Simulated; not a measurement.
# Th2Fe2Si2C (C2/m): the equilibrium volume, part 4 of 4

Aim: the volume at which the pressure of Th2Fe2Si2C (C2/m) vanishes.

DFT PBE, scalar-relativistic, plane waves, PAW. Earlier steps stand in the parts before.

**7. Next volume: 16.820 Å³/atom, shape and atoms relaxed**

Contents of input.yaml:

```yaml
crystal:
  lattice:
    - [5.4437550106, -1.9932647729, 0.0195072058]
    - [5.4437550106, 1.9932647729, 0.0195072058]
    - [-4.5091584937, 0.0, 5.4091503445]
  atoms:
    - { symbol: C, position: [0.0, 0.0, 0.0] }
    - { symbol: Fe, position: [0.8072787531, 0.8072787531, 0.9243508847], spin: 0.05 }
    - { symbol: Fe, position: [0.1927212469, 0.1927212469, 0.0756491153], spin: 0.05 }
    - { symbol: Si, position: [0.8250196913, 0.8250196913, 0.2728352692] }
    - { symbol: Si, position: [0.1749803087, 0.1749803087, 0.7271647308] }
    - { symbol: Th, position: [0.442052152, 0.442052152, 0.7020426174] }
    - { symbol: Th, position: [0.557947848, 0.557947848, 0.2979573826] }
basis:
  ecutwfc: 420
  ecutrho_ratio: 4
kpoints:
  mp_grid: { grid: [6, 6, 4] }
hamiltonian:
  xc: pbe
scf:
  occupations: { method: gaussian, width: 0.05 }
output:
  forces: true
  stress: true
  eigenvalues: true
  populations: true
magnetization:
  spin_polarized: true
relax:
  f_tol: 0.01
  max_steps: 40
  cell: { stress_tol: 0.1, fix: [volume] }
```

On the command line:

```bash
$ dft run input.yaml --threads 8 --pin off --max-ram 12288MiB --backend cpu --events-out ev --progress --plain --runs-dir out
```

Output (excerpt; [...] marks lines left out):

```text
Warning: RAYON_NUM_THREADS=8 ignored (pool sized by the plan → 8); use --threads N
Th: projections on atomic orbitals take those of the free atom [Xe 4f14 5d10] 5f0 6s2 6p6 6d2 7s2, of charge +0.00 (hamiltonian.pseudopotentials.projection_atoms); the dataset's partial waves leave at most 9.8e-5 of an orbital's norm unspanned inside its sphere
[...]
Pseudopotentials: kind: paw
Pseudopotential: C, paw, valence charge 4, recommended cutoff 420 eV (normal), C.paw
Pseudopotential: Fe, paw, valence charge 16, recommended cutoff 420 eV (normal), Fe.paw
[...]
WARN: the starting moments were not kept: the SCF closed with an absolute magnetisation of 1.7e-4 μB, where they sum to 0.1 μB in size (2 sites). That is at most 0.1 of that sum. Measured as dr2_m measures the in/out step, that magnetisation stands 7.6e-9 eV from none, at or under the [...]
    - { symbol: Si, position: [0.17451007174651526, 0.17451007174651526, 0.7267616329179238] }
    - { symbol: Th, position: [0.4416464320587128, 0.4416464320587128, 0.7016195921216092] }
    - { symbol: Th, position: [0.5583535679412872, 0.5583535679412872, 0.2983804078783909] }
--- Löwdin populations: 7 sites ---
  site symbol       q [e]    m [muB]
     0      C      4.4296    -0.0000
     1     Fe     15.5670     0.0000
     2     Fe     15.5670     0.0000
     3     Si      4.1216     0.0000
     4     Si      4.1216     0.0000
     5     Th     11.8762     0.0000
     6     Th     11.8762     0.0000
  spilling = 0.006481 (of n_electrons = 68.000000)
```

Run time: 26 s. Hardware: 8 threads of Arm Neoverse V2, shared host; peak memory 0.91 GiB.

Relaxation path:

```tsv
step	energy from step 1 (meV/atom)	largest force component (eV/Å)	pressure (GPa)	volume (Å³/atom)
1	0.0	0.035	0.52	16.820
2	0.1	0.093	0.27	16.820
3	0.0	0.020	0.43	16.820
4	0.0	0.007	0.38	16.820
5	0.0	0.007	0.38	16.820
```

Step 1 is the start. Step 2 was tried and not accepted. Step 5 repeats the geometry before it on a plane-wave basis chosen anew for the final cell, which leaves the energy as it was. The run keeps the 4 symmetry operations that it found, so it can't reach a distortion that breaks them.

This gives: volume 16.820 Å³/atom, pressure 0.38 GPa, a metal on this mesh, no moment left.

**8. Next volume: 16.872 Å³/atom, shape and atoms relaxed**

Contents of input.yaml:

```yaml
crystal:
  lattice:
    - [5.4503651297, -1.9965820974, 0.0156196008]
    - [5.4503651297, 1.9965820974, 0.0156196008]
    - [-4.5185128218, 0.0, 5.4136592219]
  atoms:
    - { symbol: C, position: [0.0, 0.0, 0.0] }
    - { symbol: Fe, position: [0.8069894218, 0.8069894218, 0.9240109559], spin: 0.05 }
    - { symbol: Fe, position: [0.1930105782, 0.1930105782, 0.0759890441], spin: 0.05 }
    - { symbol: Si, position: [0.8254899283, 0.8254899283, 0.2732383671] }
    - { symbol: Si, position: [0.1745100717, 0.1745100717, 0.7267616329] }
    - { symbol: Th, position: [0.4416464321, 0.4416464321, 0.7016195921] }
    - { symbol: Th, position: [0.5583535679, 0.5583535679, 0.2983804079] }
basis:
  ecutwfc: 420
  ecutrho_ratio: 4
kpoints:
  mp_grid: { grid: [6, 6, 4] }
hamiltonian:
  xc: pbe
scf:
  occupations: { method: gaussian, width: 0.05 }
output:
  forces: true
  stress: true
  eigenvalues: true
  populations: true
magnetization:
  spin_polarized: true
relax:
  f_tol: 0.01
  max_steps: 40
  cell: { stress_tol: 0.1, fix: [volume] }
```

On the command line:

```bash
$ dft run input.yaml --threads 8 --pin off --max-ram 12288MiB --backend cpu --events-out ev --progress --plain --runs-dir out
```

Output (excerpt; [...] marks lines left out):

```text
Warning: RAYON_NUM_THREADS=8 ignored (pool sized by the plan → 8); use --threads N
Th: projections on atomic orbitals take those of the free atom [Xe 4f14 5d10] 5f0 6s2 6p6 6d2 7s2, of charge +0.00 (hamiltonian.pseudopotentials.projection_atoms); the dataset's partial waves leave at most 9.8e-5 of an orbital's norm unspanned inside its sphere
[...]
[... 3 set-up lines as earlier in the session ...]
[...]
WARN: the starting moments were not kept: the SCF closed with an absolute magnetisation of 3.5e-4 μB, where they sum to 0.1 μB in size (2 sites). That is at most 0.1 of that sum. Measured as dr2_m measures the in/out step, that magnetisation stands 3.4e-8 eV from none, at or under the [...]
    - { symbol: Si, position: [0.17465904214677846, 0.17465904214677846, 0.7268688474060829] }
    - { symbol: Th, position: [0.44196946477905447, 0.44196946477905447, 0.7020304422620334] }
    - { symbol: Th, position: [0.5580305352209456, 0.5580305352209456, 0.2979695577379666] }
--- Löwdin populations: 7 sites ---
  site symbol       q [e]    m [muB]
     0      C      4.4316    -0.0000
     1     Fe     15.5662     0.0000
     2     Fe     15.5662     0.0000
     3     Si      4.1253     0.0000
     4     Si      4.1253     0.0000
     5     Th     11.8724     0.0000
     6     Th     11.8724     0.0000
  spilling = 0.006479 (of n_electrons = 68.000000)
```

Wall time 23 s (8 threads of Arm Neoverse V2, shared host); peak memory 0.92 GiB.

Step by step:

```tsv
step	energy from step 1 (meV/atom)	largest force component (eV/Å)	pressure (GPa)	volume (Å³/atom)
1	0.0	0.022	-0.10	16.872
2	0.2	0.122	0.15	16.872
3	0.0	0.008	-0.04	16.872
4	0.0	0.008	-0.04	16.872
```

Step 1 is the start. Step 2 was tried and not accepted. Step 4 repeats the geometry before it on a plane-wave basis chosen anew for the final cell, which leaves the energy as it was. The run keeps the 4 symmetry operations that it found, so it can't reach a distortion that breaks them.

Result: volume 16.872 Å³/atom, pressure -0.04 GPa, no gap, no moment left.

**9. The volume search in one table**

```tsv
step	level	mesh	relaxed	volume (Å³/atom)	pressure (GPa)
2	PBE	6×6×4	nothing	18.474	-12.03
3	PBE	6×6×4	shape, atoms	18.474	-9.33
4	PBE	6×6×4	shape, atoms	17.550	-4.46
5	PBE	6×6×4	shape, atoms	16.887	-0.11
6	PBE	6×6×4	shape, atoms	16.887	-0.11
7	PBE	6×6×4	shape, atoms	16.820	0.38
8	PBE	6×6×4	shape, atoms	16.872	-0.04
```

How the cell compares, before and after:

| cell as typed | before | after | change |
| --- | --- | --- | --- |
| a (Å) | 5.991 | 5.805 | -3.1 % |
| b (Å) | 5.991 | 5.805 | -3.1 % |
| c (Å) | 7.281 | 7.050 | -3.2 % |
| α (°) | 127.13 | 126.82 | -0.31° |
| β (°) | 127.13 | 126.82 | -0.31° |
| volume (Å³/atom) | 18.474 | 16.872 | -8.7 % |
| shortest distance (Å) | 1.871 | 1.809 | -3.3 % |
| space group | C2/m | C2/m | same |

**10. Summary of results**

This closing draws on all 4 parts. Changes of volume or cell count from the first structure of part 1.

```
         quantity                                                                        value
           volume                                                               16.872 Å³/atom
         pressure                                                                    -0.04 GPa
conventional cell  a = 10.901 Å, b = 3.992 Å, c = 7.050 Å, α = 90.00°, β = 129.66°, γ = 90.00°
  gap on the mesh                                                                 none (metal)
```

What this shows: Over the 7 runs shown the cell moved from 18.47 to 16.87 Å³/atom, a change of -8.7 %, where the pressure is zero within 0.04 GPa. Spin–orbit coupling is left out, though the cell holds Th; in elements this heavy it can shift levels and gaps by tenths of an eV. A run loses the moments it was seeded with; other starts can end magnetic.
